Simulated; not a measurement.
# GaCo4: magnetic states, part 2 of 3

This session on GaCo4 sets out to make a base run at the listed cell, then find which magnetic order is lowest.

DFT PBE, scalar-relativistic, plane waves, PAW.

## (5) Magnetic start: ferromagnetic

File input.yaml:

```yaml
crystal:
  lattice:
    - [1.2926790642, 0.7463286057, 10.0404440539]
    - [-1.2926790642, 0.7463286057, 10.0404440539]
    - [0.0, -1.4926572114, 10.0404440539]
  atoms:
    - { symbol: Ga, position: [0.0, 0.0, 0.0] }
    - { symbol: Co, position: [0.402063, 0.402063, 0.402063], spin: 3.0 }
    - { symbol: Co, position: [0.799812, 0.799812, 0.799812], spin: 3.0 }
    - { symbol: Co, position: [0.200188, 0.200188, 0.200188], spin: 3.0 }
    - { symbol: Co, position: [0.597937, 0.597937, 0.597937], spin: 3.0 }
basis:
  ecutwfc: 420
kpoints:
  mp_grid: { grid: [18, 18, 18] }
hamiltonian:
  xc: pbe
scf:
  occupations: { method: gaussian, width: 0.1 }
  lower_state_search: "off"
output:
  forces: true
  stress: true
  eigenvalues: true
  populations: true
magnetization:
  spin_polarized: true
```

Command:

```
$ dft run input.yaml --threads 1 --pin off --max-ram 2560MiB --backend cpu --events-out ev --progress --plain --runs-dir out
```

Output:

```text
Warning: RAYON_NUM_THREADS=1 ignored (pool sized by the plan → 1); use --threads N
basis.fft_grid_basis auto: the FFT boxes are laid along the combinations [[1, 0, -1], [0, 1, -1], [0, 0, 1]] of the cell's own vectors, 2.585, 2.585 and 10.151 Å long. The dense box has 18×18×72 points. Along the cell's own vectors, as sized, it would have 72×72×72, 16.00 times as many. Of the 12 symmetry operations that the crystal satisfies within crystal.symmetry.tolerance (time reversal apart; of a slab, those that keep its plane) the dense box along the cell's own vectors carries 12, and the one as laid loses 8 of those. basis.fft_grid_basis: typed keeps the cell's own vectors: state it where this run's energies or levels are differenced outside the engine with another run's, or held beside a run that keeps those vectors.
Engine: dft, x86_64-unknown-linux-gnu
Pseudopotentials: kind: paw
Pseudopotential: Ga, paw, valence charge 13, recommended cutoff 420 eV (normal), Ga.paw
Pseudopotential: Co, paw, valence charge 17, recommended cutoff 420 eV (normal), Co.paw
Functional definition: PBE
  parameter kappa = 0.804
  parameter beta = 0.06672455060314922
  exchange = pbe_x(kappa = kappa, mu = beta*pi^2/3)
  correlation = pbe_c(beta = beta)
Crystal: 5 atoms, lattice volume = 58.120 Å³
Basis set: ecut = 420 eV, 1167 PW (Γ), FFT grids on a1−a3, a2−a3, a3, exchange–correlation on 36×36×144 points (8 copies of the dense FFT grid, shifted against one another)
Bands: 56, of which v1, the nominal top of the filled ones, is band 41 counted from 1 (40 counted from 0)
Symmetry: 12 space group operations
Space group: R-3m (ITA 166), of the structure as read, at distance tolerance 3.9e-5 Å
Magnetic group: BNS 166.97 (UNI 1327), of the structure as read, at distance tolerance 3.9e-5 Å
k-points: 580 of 5832
Non-local potential: Ga, projectors of the file, l = 0: 2, l = 1: 2, l = 2: 3, l = 3: 1
Non-local potential: Co, projectors of the file, l = 0: 3, l = 1: 2, l = 2: 3, l = 3: 1
PAW form: soft (Blöchl's): semilocal exchange-correlation on the pseudo side does not see the compensation charge
PAW one-centre angular grid: Ga, 590 points (default); XC on 64 Gauss nodes
PAW one-centre angular grid: Co, 590 points (default); XC on 64 Gauss nodes
Initial density: superposition of atomic densities (chi_scale 0.1, normalization cell)
Starting moments: Σ|m| = 12 μB on 4 of 5 sites
Initial wavefunctions: pseudopotential atomic-orbital guess
Functional: x = pbe(κ = 0.804, μ = 0.2195149727645171), c = pbe(β = 0.06672455060314922)
SCF iter   1: F=—  HF=-24286.794879 eV  |F-HF|=—  |Δ(HF+E_count)|=         —  Δρ=1.13e-1 (↑1.05e-1 ↓1.13e-1)  dr2=3.47e0  dr2_m=5.82e0  M=7.233 μB ∫|m|=7.755 μB  β_m=0.30  ethr=3.10e-3  ⟨swp⟩=5.8  Hψ=217810  notcnv=0  defer=473
Mixer restart at iter 1: flushing history
preconditioner: auto → Kerker (q_TF=auto, 2.883 Å⁻¹)  [metal: Δε(μ)=0.000 eV  Ē_g=12.325 eV  σ=0.100 eV  W_gap=0.00  n_scr=20 (ndim 8)  ℏωp=34.1 eV  f_vac=0.000  D(μ)=5.03/eV (n_scr^D=66)]
spin=Collinear: Kerker preconditioning applied to the charge; magnetization (m = ρ↑ − ρ↓) channel mixes plain (no charge-response kernel on spin).
spin-set hold released at iteration 1 (the charge has settled, or the pull on large starting moments outlasts its swing): the magnetisation degrees of freedom join the quasi-Newton model from the next iteration; the mixer history was flushed
SCF iter   2: F=—  HF=-24287.188892 eV  |F-HF|=—  |Δ(HF+E_count)|=   3.94e-1  Δρ=9.75e-2 (↑8.34e-2 ↓9.75e-2)  dr2=9.87e0  dr2_m=3.39e0  M=7.024 μB ∫|m|=7.602 μB  β_m=0.45  ethr=3.10e-3  ⟨swp⟩=2.0  Hψ=84867  notcnv=0  defer=7590
SCF iter   3: F=—  HF=-24288.373553 eV  |F-HF|=—  |Δ(HF+E_count)|=    1.18e0  Δρ=1.98e-1 (↑6.75e-2 ↓1.98e-1)  dr2=3.53e1  dr2_m=4.87e0  M=6.614 μB ∫|m|=7.221 μB  β_m=0.10  ethr=3.10e-3  ⟨swp⟩=2.7  Hψ=90529  notcnv=0  defer=7591  recentre
SCF iter   4: F=—  HF=-24287.255150 eV  |F-HF|=—  |Δ(HF+E_count)|=    1.12e0  Δρ=5.89e-2 (↑5.89e-2 ↓5.75e-2)  dr2=1.37e0  dr2_m=1.74e0  M=6.795 μB ∫|m|=7.416 μB  β_m=0.28  ethr=3.10e-3  ⟨swp⟩=2.5  Hψ=97713  notcnv=0  defer=7641
SCF iter   5: F=—  HF=-24287.408254 eV  |F-HF|=—  |Δ(HF+E_count)|=   1.53e-1  Δρ=8.83e-3 (↑8.08e-3 ↓8.83e-3)  dr2=5.15e-1  dr2_m=1.15e-2  M=6.180 μB ∫|m|=6.898 μB  β_m=0.32  ethr=1.70e-3  ⟨swp⟩=2.2  Hψ=71888  notcnv=0  defer=7683
SCF iter   6: F=—  HF=-24287.383027 eV  |F-HF|=—  |Δ(HF+E_count)|=   2.52e-2  Δρ=6.33e-3 (↑6.33e-3 ↓3.52e-3)  dr2=1.49e-1  dr2_m=6.59e-3  M=6.117 μB ∫|m|=6.822 μB  β_m=0.41  ethr=6.36e-4  ⟨swp⟩=1.7  Hψ=70273  notcnv=0  defer=7547
SCF iter   7: F=—  HF=-24287.379089 eV  |F-HF|=—  |Δ(HF+E_count)|=   3.94e-3  Δρ=5.37e-3 (↑2.46e-3 ↓5.37e-3)  dr2=1.38e-2  dr2_m=6.88e-3  M=6.186 μB ∫|m|=6.845 μB  β_m=0.56  ethr=1.84e-4  ⟨swp⟩=2.0  Hψ=65547  notcnv=0  defer=7545
SCF iter   8: F=—  HF=-24287.380197 eV  |F-HF|=—  |Δ(HF+E_count)|=   1.11e-3  Δρ=2.93e-3 (↑9.78e-4 ↓2.93e-3)  dr2=6.16e-3  dr2_m=8.88e-4  M=6.244 μB ∫|m|=6.887 μB  β_m=0.74  ethr=1.71e-5  ⟨swp⟩=1.4  Hψ=64891  notcnv=0  defer=7511
SCF iter   9: F=—  HF=-24287.379692 eV  |F-HF|=—  |Δ(HF+E_count)|=   5.05e-4  Δρ=2.44e-3 (↑6.86e-4 ↓2.44e-3)  dr2=6.42e-3  dr2_m=5.61e-4  M=6.251 μB ∫|m|=6.902 μB  β_m=0.80  ethr=7.60e-6  ⟨swp⟩=2.0  Hψ=78999  notcnv=0  defer=7515
SCF iter  10: F=—  HF=-24287.379674 eV  |F-HF|=—  |Δ(HF+E_count)|=   1.82e-5  Δρ=7.92e-4 (↑2.52e-4 ↓7.92e-4)  dr2=6.65e-4  dr2_m=5.29e-5  M=6.247 μB ∫|m|=6.898 μB  β_m=0.83  ethr=7.60e-6  ⟨swp⟩=1.1  Hψ=61212  notcnv=0  defer=7460
SCF iter  11: F=—  HF=-24287.379673 eV  |F-HF|=—  |Δ(HF+E_count)|=   7.82e-7  Δρ=4.47e-4 (↑2.12e-4 ↓4.47e-4)  dr2=2.56e-4  dr2_m=1.39e-5  M=6.244 μB ∫|m|=6.895 μB  β_m=0.78  ethr=8.21e-7  ⟨swp⟩=2.0  Hψ=64418  notcnv=0  defer=7463
SCF iter  12: F=—  HF=-24287.379675 eV  |F-HF|=—  |Δ(HF+E_count)|=   1.83e-6  Δρ=1.74e-4 (↑1.74e-4 ↓1.74e-4)  dr2=6.11e-5  dr2_m=1.12e-6  M=6.244 μB ∫|m|=6.896 μB  β_m=0.89  ethr=3.17e-7  ⟨swp⟩=1.0  Hψ=57440  notcnv=0  defer=7463
SCF iter  13: F=—  HF=-24287.379664 eV  |F-HF|=—  |Δ(HF+E_count)|=   1.06e-5  Δρ=9.27e-5 (↑9.27e-5 ↓5.98e-5)  dr2=8.68e-6  dr2_m=1.98e-7  M=6.245 μB ∫|m|=6.896 μB  β_m=0.87  ethr=7.54e-8  ⟨swp⟩=1.0  Hψ=58186  notcnv=0  defer=7471
SCF iter  14: F=—  HF=-24287.379664 eV  |F-HF|=—  |Δ(HF+E_count)|=   6.90e-7  Δρ=1.23e-4 (↑4.33e-5 ↓1.23e-4)  dr2=2.08e-5  dr2_m=1.26e-6  M=6.245 μB ∫|m|=6.897 μB  β_m=0.87  ethr=1.07e-8  ⟨swp⟩=1.7  Hψ=65355  notcnv=0  defer=7468
SCF iter  15: F=—  HF=-24287.379663 eV  |F-HF|=—  |Δ(HF+E_count)|=   2.52e-7  Δρ=7.80e-5 (↑3.16e-5 ↓7.80e-5)  dr2=8.86e-6  dr2_m=4.33e-7  M=6.246 μB ∫|m|=6.897 μB  β_m=0.93  ethr=1.07e-8  ⟨swp⟩=1.0  Hψ=57362  notcnv=0  defer=7468
iter 16 met the thresholds in force, and the SCF goes on: an eigenvalue changes by 0.91 meV, over its tolerance of 0.50 meV (output.eigenvalues, Limitations)
SCF iter  16: F=-24287.379663 eV  HF=-24287.379663 eV  |F-HF|=5.36e-8  |Δ(HF+E_count)|=   3.36e-7  Δρ=8.02e-6 (↑5.91e-6 ↓8.02e-6)  dr2=7.07e-8  dr2_m=1.81e-9  M=6.246 μB ∫|m|=6.898 μB  β_m=0.97  ethr=1.23e-10  ⟨swp⟩=9.1  Hψ=315896  notcnv=0
iter 17 met the thresholds in force, and the SCF goes on: an eigenvalue changes by 1.19 meV, over its tolerance of 0.50 meV (output.eigenvalues, Limitations)
SCF iter  17: F=-24287.379663 eV  HF=-24287.379663 eV  |F-HF|=4.87e-8  |Δ(HF+E_count)|=   7.24e-9  Δρ=5.89e-6 (↑1.73e-6 ↓5.89e-6)  dr2=5.10e-8  dr2_m=2.35e-9  M=6.246 μB ∫|m|=6.898 μB  β_m=1.00  ethr=8.72e-11  ⟨swp⟩=2.0  Hψ=178242  notcnv=0
Mixer restart at iter 17: flushing history
SCF iter  18: F=-24287.379566 eV  HF=-24287.379665 eV  |F-HF|=9.95e-5  |Δ(HF+E_count)|=   2.13e-6  Δρ=2.56e-4 (↑5.19e-5 ↓2.56e-4)  dr2=1.05e-4  dr2_m=5.60e-6  M=6.246 μB ∫|m|=6.898 μB  β_m=1.00  ethr=6.29e-11  ⟨swp⟩=2.7  Hψ=111053  notcnv=0  κ⁻¹=1.0e0(r=1)
SCF iter  19: F=-24287.379663 eV  HF=-24287.379663 eV  |F-HF|=8.43e-9  |Δ(HF+E_count)|=   2.13e-6  Δρ=2.75e-6 (↑1.96e-6 ↓2.75e-6)  dr2=9.21e-9  dr2_m=1.98e-10  M=6.246 μB ∫|m|=6.898 μB  ethr=6.29e-11  ⟨swp⟩=2.1  Hψ=206352  notcnv=0
SCF 1 converged in 19 iterations: F = -24287.379663 eV  dr2 = 9.21e-9
SCF converged after 19 iterations
an eigenvalue changed by more than its tolerance at an iteration that met the thresholds in force, so the SCF went on 2 times, its first undamped step at iteration 17: the last check found none over its tolerance
Magnetization: 6.2458 μB (43.6229 up, 37.3771 down)
Absolute magnetization: 6.8995 μB (∫|ρ↑−ρ↓|, with the PAW one-centre terms)
Spin contamination: 0.1235 ħ² per cell (⟨S²⟩ above its minimum at these occupations)
Per-site moments (μB) at R_I (Å): [(-0.031766734583137925, 1.052794566549646), (1.486988960535679, 1.009802537480575), (1.7867983258256557, 1.009802537480575), (1.7867983258256575, 1.0098025374805775), (1.4869889605356785, 1.0098025374805775)]
Free energy (F): -24287.379663 eV
Harris-Foulkes:  -24287.379663 eV  (|F-HF|=8.43e-9)
Internal energy: -24287.353020 eV  (E = F + TS)
E sigma→0 (E₀):  -24287.366342 eV
Entropy (-TS):   -0.026643 eV (-5.329 meV/atom)
Fermi energy:    17.408650 eV
--- Per-component energies (eV) ---
  E_band       = -1008.181056
  E_kinetic    = 1929.301410
  E_local      = -13674.215971  (includes V_loc(G=0)·N_el)
  E_nonlocal   = 2244.113693
  E_hartree    = 5868.517873
  E_xc         = -705.267139
  E_vxc        = -878.934280  (∫ρ·V_xc dr)
  E_paw        = -8049.708725  (= ΣΔE_a)
  E_vpaw       = -2365.486820  (= ΣTr[D̂ρ^β])
  E_aug_tail   = 0.000164  (compensation charges beyond the density's cutoff)
  E_ewald      = -11900.094325
  E_smearing   = -0.026643  (= −TS)
  E_closure    = -0.000000  (closes the sum)
  Σ components = -24287.379663   (vs F -24287.379663, Δ=0.00e0)
--- Forces (eV/Å), atoms counted from 1 ---
  atom   1  Ga     0.00000000     0.00000000    -0.00000000
  atom   2  Co     0.00000000     0.00000000     0.07678669
  atom   3  Co     0.00000000    -0.00000000     0.02925749
  atom   4  Co     0.00000000     0.00000000    -0.02925749
  atom   5  Co     0.00000000    -0.00000000    -0.07678669
  max |Σ_I F_I| component: 1.16e-18 eV/Å
--- Stress (GPa, compression-positive) ---
        0.219184       0.000000       0.000000
        0.000000       0.219184      -0.000000
        0.000000      -0.000000       1.033695
  P = ⅓ Tr σ = 0.4907 GPa (4.907 kbar)
--- Band table (eV; the first three rows and the last of 1160) ---
  k-point 0 ↑: bands = ["-78.8237", "-78.8001", "-78.4684", "-78.4683", "-42.1309", "-41.9998", "-41.9968", "-41.9968", "-41.9744", "-41.9744", "-41.6893", "-41.6893", "-41.6892", "-41.6892", "-41.6449", "-41.6381", "1.9203", "2.0724", "2.0724", "2.5002", "2.5002", "5.3394", "9.2858", "9.5372", "12.1348", "12.4977", "14.1484", "14.5513", "14.5513", "14.6634", "14.6634", "14.8464", "14.8608", "14.8608", "14.9750", "14.9750", "15.0858", "15.6519", "15.6519", "15.7015", "15.7015", "15.9075", "16.1654", "16.1654", "16.4892", "16.4892", "22.7288", "25.2753", "33.2338", "33.7864", "34.0259", "34.0259", "36.0761", "36.9097", "36.9097", "37.4896"]
  k-point 1 ↑: bands = ["-78.8229", "-78.7995", "-78.4678", "-78.4677", "-42.1293", "-42.0093", "-41.9983", "-41.9921", "-41.9793", "-41.9754", "-41.6940", "-41.6939", "-41.6904", "-41.6904", "-41.6443", "-41.6379", "1.9383", "2.0662", "2.0883", "2.4846", "2.4976", "5.4237", "9.3738", "9.6465", "12.2029", "12.5660", "14.1393", "14.5108", "14.5916", "14.6477", "14.6895", "14.7466", "14.8300", "14.8945", "14.9869", "15.0120", "15.0367", "15.5428", "15.6050", "15.6332", "15.7353", "15.8160", "16.1634", "16.3463", "16.4955", "16.7805", "22.8296", "25.3180", "32.5496", "33.2507", "33.3177", "33.9738", "35.1325", "36.9969", "37.2306", "37.6945"]
  k-point 2 ↑: bands = ["-78.8205", "-78.7981", "-78.4659", "-78.4659", "-42.1249", "-42.0262", "-42.0025", "-41.9943", "-41.9886", "-41.9782", "-41.7076", "-41.7073", "-41.6938", "-41.6937", "-41.6426", "-41.6373", "1.9722", "2.0638", "2.1342", "2.4404", "2.4900", "5.6800", "9.6371", "9.9639", "12.3987", "12.7542", "14.0944", "14.3825", "14.5300", "14.5761", "14.7071", "14.7514", "14.7549", "14.9133", "14.9887", "15.1031", "15.1178", "15.2409", "15.5223", "15.5555", "15.7654", "15.8293", "16.1613", "16.5114", "16.7553", "17.2738", "23.1234", "25.4544", "30.0281", "32.0765", "33.2769", "33.9986", "34.5968", "34.8157", "35.5748", "36.8741"]
  k-point 579 ↓: bands = ["-76.6890", "-76.6846", "-76.6495", "-76.6288", "-40.1322", "-40.0832", "-39.9443", "-39.8870", "-39.8870", "-39.8815", "-39.8815", "-39.8510", "-39.8510", "-39.8436", "-39.8321", "-39.8321", "1.9083", "2.0697", "2.0697", "2.4902", "2.4902", "5.3006", "8.7942", "10.9818", "11.0564", "13.4589", "14.8642", "16.2157", "16.2157", "16.2638", "16.3015", "16.3015", "16.4263", "16.4617", "16.4617", "16.4943", "16.4943", "16.8717", "17.4876", "17.4876", "17.6311", "17.6311", "17.8328", "17.8328", "18.3150", "18.3150", "22.0217", "28.7716", "29.2822", "34.0011", "34.0011", "35.9146", "36.9830", "36.9830", "37.2554", "37.5622"]
--- Löwdin populations: 5 sites ---
  site symbol       q [e]    m [muB]
     0     Ga     13.4224    -0.0739
     1     Co     16.6423     1.4710
     2     Co     16.7438     1.7849
     3     Co     16.7438     1.7849
     4     Co     16.6423     1.4710
  spilling = 0.009943 (of n_electrons = 81.000000)
```

It took 5.5 min on 1 thread of AMD EPYC 7B13 (Zen 3), shared host; peak memory 2.3 GiB.

Read-out: -4857.4733 eV/atom at zero smearing, pressure 0.49 GPa, largest force 0.077 eV/Å and no gap on the mesh. Site moments in spheres: Co +1.49 (×2), Co +1.79 (×2) μB; cell moment 6.25 μB.

(Continued in part 3 of 3.)
